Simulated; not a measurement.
# C₂H₃NOSe: one molecule under many settings

Aim: run C₂H₃NOSe under a spread of inputs, and see what each costs and gives.

Method: the settings change from run to run; program: unnamed code, Gaussian basis.

**1. The molecule**

The geometry comes from an earlier relaxation with PBE0-D4 in a triple-zeta def2 set; it is a stationary point, not always the lowest conformer.

8 atoms, charge 0, spin multiplicity 1.

Atoms are counted from 1 here; the program's logs count them from 0.

Bond lengths: N1–C2 1.291 Å, N1–H6 1.022 Å, N1–H7 1.009 Å, C2–C3 1.429 Å, C3–O4 1.331 Å, C3–Se5 1.784 Å, O4–H8 0.970 Å. Angles: C2–N1–H6 122.4°, C2–N1–H7 120.5°, H6–N1–H7 116.6°, N1–C2–C3 117.9°, C2–C3–O4 115.9°, C2–C3–Se5 121.1°, O4–C3–Se5 122.6°, C3–O4–H8 108.1°.

**2. B3LYP5/aug-pcseg-2**

The input, in.yaml:

```yaml
crystal:
  periodic: [false, false, false]
  atoms:
    - {symbol: N, position_ang: [-1.061919, 0.864385, -0.301881]}
    - {symbol: C, position_ang: [-0.509227, -0.293808, -0.442180]}
    - {symbol: C, position_ang: [0.827700, -0.459356, 0.033192]}
    - {symbol: O, position_ang: [1.021962, -1.461222, 0.887660]}
    - {symbol: Se, position_ang: [2.168018, 0.517534, -0.623691]}
    - {symbol: H, position_ang: [-0.563465, 1.664035, 0.093738]}
    - {symbol: H, position_ang: [-1.973347, 1.048243, -0.694012]}
    - {symbol: H, position_ang: [0.182678, -1.936913, 0.991272]}
basis:
  gaussian: {orbitals: aug-pcseg-2}
hamiltonian: {xc: {name: B3LYP5}}
```

Started as:

```console
dft run in.yaml --threads 4 --pin off --events-out ev --progress --plain --max-ram 10444MiB
```

Standard output:

```text
Functional definition: B3LYP5
  name "B3LYP5"
  cite "Stephens, Devlin, Chabalowski & Frisch, J. Phys. Chem. 98, 11623 (1994) doi:10.1021/j100096a001"
  cite "Becke, Phys. Rev. A 38, 3098 (1988) doi:10.1103/PhysRevA.38.3098"
  cite "Lee, Yang & Parr, Phys. Rev. B 37, 785 (1988) doi:10.1103/PhysRevB.37.785"
  cite "Vosko, Wilk & Nusair, Can. J. Phys. 58, 1200 (1980) doi:10.1139/p80-159"
  parameter a0 = 0.2
  parameter ax = 0.72
  parameter ac = 0.81
  exchange = (1 - a0 - ax)*slater_x + ax*b88_x + a0*exact_x
  correlation = (1 - ac)*vwn5_c + ac*lyp_c
1418 factors; their error is unknown
mean field evaluation 1: about -70987.9023 eV, gradient 8.7e1 eV
mean field evaluation 2: about -70891.1343 eV, gradient 1.8e2 eV
mean field evaluation 4: about -71002.8897 eV, gradient 2.9e1 eV
mean field evaluation 8: about -71004.9404 eV, gradient 1.6e-1 eV
mean field evaluation 16: about -71005.2323 eV, gradient 7.2e-4 eV
mean field -71005.23228457 eV, -2609.3941573830 hartree, gradient 5.1e-5 eV, S^2 0.000000; 0 other end points of the search recorded, 0 dependent functions left out
reference -71005.23257524 eV, -2609.3941680648 hartree; 32, 32 occupied and 280, 280 virtual orbitals, 1418 factors
Total energy: -71005.23257524 eV, -2609.3941680648 hartree
```

It took 2 s on 4 threads of AMD EPYC 9R45, shared host; peak memory 0.78 GiB.

**3. B3LYP/6-31G***

Options: D3(BJ) dispersion.

Edit in.yaml of step 2 so:

```diff
@@ -12,3 +12,4 @@
 basis:
-  gaussian: {orbitals: aug-pcseg-2}
-hamiltonian: {xc: {name: B3LYP5}}
+  gaussian: {orbitals: "6-31G*"}
+hamiltonian: {xc: {name: B3LYP}, dispersion: d3bj}
+output: {forces: true}
```

The command is unchanged.

Standard output (excerpt; [...] marks lines left out):

```text
Functional definition: B3LYP
  name "B3LYP"
  cite "Stephens, Devlin, Chabalowski & Frisch, J. Phys. Chem. 98, 11623 (1994) doi:10.1021/j100096a001"
  cite "Becke, Phys. Rev. A 38, 3098 (1988) doi:10.1103/PhysRevA.38.3098"
  cite "Lee, Yang & Parr, Phys. Rev. B 37, 785 (1988) doi:10.1103/PhysRevB.37.785"
  cite "Vosko, Wilk & Nusair, Can. J. Phys. 58, 1200 (1980) doi:10.1139/p80-159"
[...]
978 factors; integrals over basis functions are off by at most 9.3e-4 eV
[...]
mean field -70999.92378778 eV, -2609.1990737240 hartree, gradient 4.7e-5 eV, S^2 0.000000; 0 other end points of the search recorded, 0 dependent functions left out
[...]
reference -70999.92400249 eV, -2609.1990816146 hartree; 32, 32 occupied and 69, 69 virtual orbitals, 978 factors
Total energy: -71000.25613447 eV, -2609.2112872396 hartree
Atom 0 at    -1.061919     0.864385    -0.301881 Å, force    -0.146149     0.296145     0.106390 eV/Å
Atom 1 at    -0.509227    -0.293808    -0.442180 Å, force     0.014675    -0.679023    -0.129680 eV/Å
Atom 2 at     0.827700    -0.459356     0.033192 Å, force    -0.306111     0.131507    -0.102170 eV/Å
Atom 3 at     1.021962    -1.461222     0.887660 Å, force     0.439467    -0.252928     0.305989 eV/Å
Atom 4 at     2.168018     0.517534    -0.623691 Å, force     0.523529     0.317931    -0.202917 eV/Å
Atom 5 at    -0.563465     1.664035     0.093738 Å, force     0.039565     0.265314     0.067052 eV/Å
Atom 6 at    -1.973347     1.048243    -0.694012 Å, force    -0.216095     0.117439    -0.094413 eV/Å
Atom 7 at     0.182678    -1.936913     0.991272 Å, force    -0.348880    -0.196384     0.049750 eV/Å
Dipole moment:    -0.982400     0.210180     0.258597 e Å
```

Wall time 0.75 s (4 threads of AMD EPYC 9R45, shared host).

Largest force 0.691 eV/Å, dipole 4.98 D.

**4. r2SCAN50/6-31G***

This run has charge +1, multiplicity 2, restricted open-shell orbitals, density fitting with def2-universal-jkfit, high accuracy.

Edit in.yaml of step 3 so:

```diff
@@ -12,4 +12,7 @@
 basis:
-  gaussian: {orbitals: "6-31G*"}
-hamiltonian: {xc: {name: B3LYP}, dispersion: d3bj}
+  gaussian: {orbitals: "6-31G*", fitting: {mean_field: def2-universal-jkfit}}
+total_charge: 1
+magnetization: {spin_polarized: false, initial_magnetization: 1}
+hamiltonian: {xc: {name: r2SCAN50}}
+accuracy: high
 output: {forces: true}
```

Same command.

Standard output (excerpt; [...] marks lines left out):

```text
Functional definition: r2SCAN50
  name "r2SCAN50"
  cite "Bursch, Neugebauer, Ehlert & Grimme, J. Chem. Phys. 156, 134105 (2022) doi:10.1063/5.0086040"
  cite "Furness, Kaplan, Ning, Perdew & Sun, J. Phys. Chem. Lett. 11, 8208 (2020) doi:10.1021/acs.jpclett.0c02405"
  cite "Furness, Kaplan, Ning, Perdew & Sun, J. Phys. Chem. Lett. 11, 9248 (2020) doi:10.1021/acs.jpclett.0c03077"
  parent r2scan
[...]
624 factors; integrals over basis functions are off by at most 5.9e-2 eV
[...]
mean field -70985.07093146 eV, -2608.6532413219 hartree, gradient 3.1e-8 eV, S^2 0.750000; 4 other end points of the search recorded, 0 dependent functions left out
[...]
reference -70985.07093236 eV, -2608.6532413550 hartree; 32, 31 occupied and 69, 70 virtual orbitals, 624 factors
Total energy: -70985.07093236 eV, -2608.6532413550 hartree
Atom 0 at    -1.061919     0.864385    -0.301881 Å, force     0.733406    -0.467907    -0.286324 eV/Å
Atom 1 at    -0.509227    -0.293808    -0.442180 Å, force     0.022740     1.293006     0.150620 eV/Å
Atom 2 at     0.827700    -0.459356     0.033192 Å, force    -0.648659    -2.257626     1.386123 eV/Å
Atom 3 at     1.021962    -1.461222     0.887660 Å, force    -0.235754     1.691040    -1.386291 eV/Å
Atom 4 at     2.168018     0.517534    -0.623691 Å, force     0.559342     0.079940    -0.163302 eV/Å
Atom 5 at    -0.563465     1.664035     0.093738 Å, force    -0.611507    -0.216603     0.024263 eV/Å
Atom 6 at    -1.973347     1.048243    -0.694012 Å, force    -0.046717    -0.037850     0.116541 eV/Å
Atom 7 at     0.182678    -1.936913     0.991272 Å, force     0.227147    -0.083999     0.158369 eV/Å
Dipole moment:    -0.903275     0.334420     0.147937 e Å
```

Run time: 4.7 s. Hardware: 4 threads of AMD EPYC 9R45, shared host; peak memory 0.48 GiB.

Largest force 2.727 eV/Å.

**5. wB97X/cc-pVTZ-DK**

This run has coordinates scaled by 1.25, a grid of angular degree 47, the search for lower states set to full.

The input, in.yaml:

```yaml
crystal:
  periodic: [false, false, false]
  atoms:
    - {symbol: N, position_ang: [-1.327399, 1.080482, -0.377351]}
    - {symbol: C, position_ang: [-0.636534, -0.367260, -0.552725]}
    - {symbol: C, position_ang: [1.034625, -0.574195, 0.041490]}
    - {symbol: O, position_ang: [1.277453, -1.826528, 1.109576]}
    - {symbol: Se, position_ang: [2.710023, 0.646917, -0.779614]}
    - {symbol: H, position_ang: [-0.704331, 2.080044, 0.117172]}
    - {symbol: H, position_ang: [-2.466684, 1.310304, -0.867515]}
    - {symbol: H, position_ang: [0.228347, -2.421141, 1.239091]}
basis:
  gaussian: {orbitals: cc-pVTZ-DK, final_grid: {core_spheres: 20, valence_spheres: 16, degree: 47}}
hamiltonian: {xc: {name: wB97X}}
scf: {lower_state_search: full}
output: {forces: true}
```

The command is unchanged.

Standard output (excerpt; [...] marks lines left out):

```text
Functional definition: wB97X
  name "wB97X"
  cite "Chai & Head-Gordon, J. Chem. Phys. 128, 084106 (2008) doi:10.1063/1.2834918"
  cite "Becke, J. Chem. Phys. 107, 8554 (1997) doi:10.1063/1.475007"
[...]
  # The coefficients of nought are those of the uniform gas.
[...]
      + exact_x_lr(omega)
[...]
      + integral(e_c_pw_opposite_spin*poly(b97_u_opposite, 1, cos1, cos2, cos3, cos4))
1262 factors; their error is unknown
247 factors; integrals over basis functions are off by at most 4.3e-5 eV
[...]
mean field -71774.43225362 eV, -2637.6617348631 hartree, gradient 5.8e-5 eV, S^2 0.000000; 0 other end points of the search recorded, 0 dependent functions left out
[...]
reference -71774.43222107 eV, -2637.6617336669 hartree; 32, 32 occupied and 173, 173 virtual orbitals, 1262 factors
Total energy: -71774.43222107 eV, -2637.6617336669 hartree
Relativity: scalar
Atom 0 at    -1.327399     1.080482    -0.377351 Å, force     2.032323    -1.180417    -0.116430 eV/Å
Atom 1 at    -0.636534    -0.367260    -0.552725 Å, force    -0.449681     4.950093     1.561008 eV/Å
Atom 2 at     1.034625    -0.574195     0.041490 Å, force     0.601740    -0.116935     0.945142 eV/Å
Atom 3 at     1.277453    -1.826528     1.109576 Å, force    -5.550962     1.800931    -3.397557 eV/Å
Atom 4 at     2.710023     0.646917    -0.779614 Å, force    -3.928572    -3.008324     2.000243 eV/Å
Atom 5 at    -0.704331     2.080044     0.117172 Å, force    -2.685655    -4.291376    -2.184427 eV/Å
Atom 6 at    -2.466684     1.310304    -0.867515 Å, force     5.236560    -1.304139     2.077440 eV/Å
Atom 7 at     0.228347    -2.421141     1.239091 Å, force     4.744247     3.150165    -0.885419 eV/Å
Dipole moment:    -1.024680     0.315248     0.174137 e Å
```

Wall time 2.5 s (4 threads of AMD EPYC 9R45, shared host); peak memory 0.66 GiB.

Largest force 6.753 eV/Å, dipole 5.22 D.

**6. LC-wPBE/def2-TZVPD**

The input, in.yaml:

```yaml
crystal:
  periodic: [false, false, false]
  atoms:
    - {symbol: N, position_ang: [-1.061919, 0.864385, -0.301881]}
    - {symbol: C, position_ang: [-0.509227, -0.293808, -0.442180]}
    - {symbol: C, position_ang: [0.827700, -0.459356, 0.033192]}
    - {symbol: O, position_ang: [1.021962, -1.461222, 0.887660]}
    - {symbol: Se, position_ang: [2.168018, 0.517534, -0.623691]}
    - {symbol: H, position_ang: [-0.563465, 1.664035, 0.093738]}
    - {symbol: H, position_ang: [-1.973347, 1.048243, -0.694012]}
    - {symbol: H, position_ang: [0.182678, -1.936913, 0.991272]}
basis:
  gaussian: {orbitals: def2-TZVPD}
hamiltonian: {xc: {name: LC-wPBE}}
output: {forces: true}
```

The command is unchanged.

Standard output (excerpt; [...] marks lines left out):

```text
Functional definition: LC-wPBE
  name "LC-wPBE"
  cite "Vydrov & Scuseria, J. Chem. Phys. 125, 234109 (2006) doi:10.1063/1.2409292"
  cite "Heyd & Scuseria, J. Chem. Phys. 120, 7274 (2004) doi:10.1063/1.1668634"
  cite "Ernzerhof & Perdew, J. Chem. Phys. 109, 3313 (1998) doi:10.1063/1.476928"
  cite "Perdew, Burke & Ernzerhof, Phys. Rev. Lett. 77, 3865 (1996) doi:10.1103/PhysRevLett.77.3865"
  parent pbe
[...]
1287 factors; their error is unknown
485 factors; integrals over basis functions are off by at most 4.0e-5 eV
[...]
mean field -70996.57526519 eV, -2609.0760177886 hartree, gradient 3.5e-5 eV, S^2 0.000000; 0 other end points of the search recorded, 0 dependent functions left out
[...]
reference -70996.57526520 eV, -2609.0760177889 hartree; 32, 32 occupied and 203, 203 virtual orbitals, 1287 factors
Total energy: -70996.57526520 eV, -2609.0760177889 hartree
Atom 0 at    -1.061919     0.864385    -0.301881 Å, force     0.234078    -0.080935     0.029499 eV/Å
Atom 1 at    -0.509227    -0.293808    -0.442180 Å, force    -0.412238     0.126647    -0.050298 eV/Å
Atom 2 at     0.827700    -0.459356     0.033192 Å, force     0.722571     0.198274    -0.103519 eV/Å
Atom 3 at     1.021962    -1.461222     0.887660 Å, force    -0.168734     0.156141    -0.105082 eV/Å
Atom 4 at     2.168018     0.517534    -0.623691 Å, force    -0.401445    -0.256897     0.227469 eV/Å
Atom 5 at    -0.563465     1.664035     0.093738 Å, force    -0.003857    -0.081266    -0.030756 eV/Å
Atom 6 at    -1.973347     1.048243    -0.694012 Å, force    -0.020900    -0.037795     0.008000 eV/Å
Atom 7 at     0.182678    -1.936913     0.991272 Å, force     0.050526    -0.024169     0.024687 eV/Å
Dipole moment:    -0.918261     0.251231     0.267312 e Å
```

It took 1.8 s on 4 threads of AMD EPYC 9R45, shared host; peak memory 0.5 GiB.

Largest force 0.756 eV/Å, dipole 4.75 D.

[end of part 1 of 2]
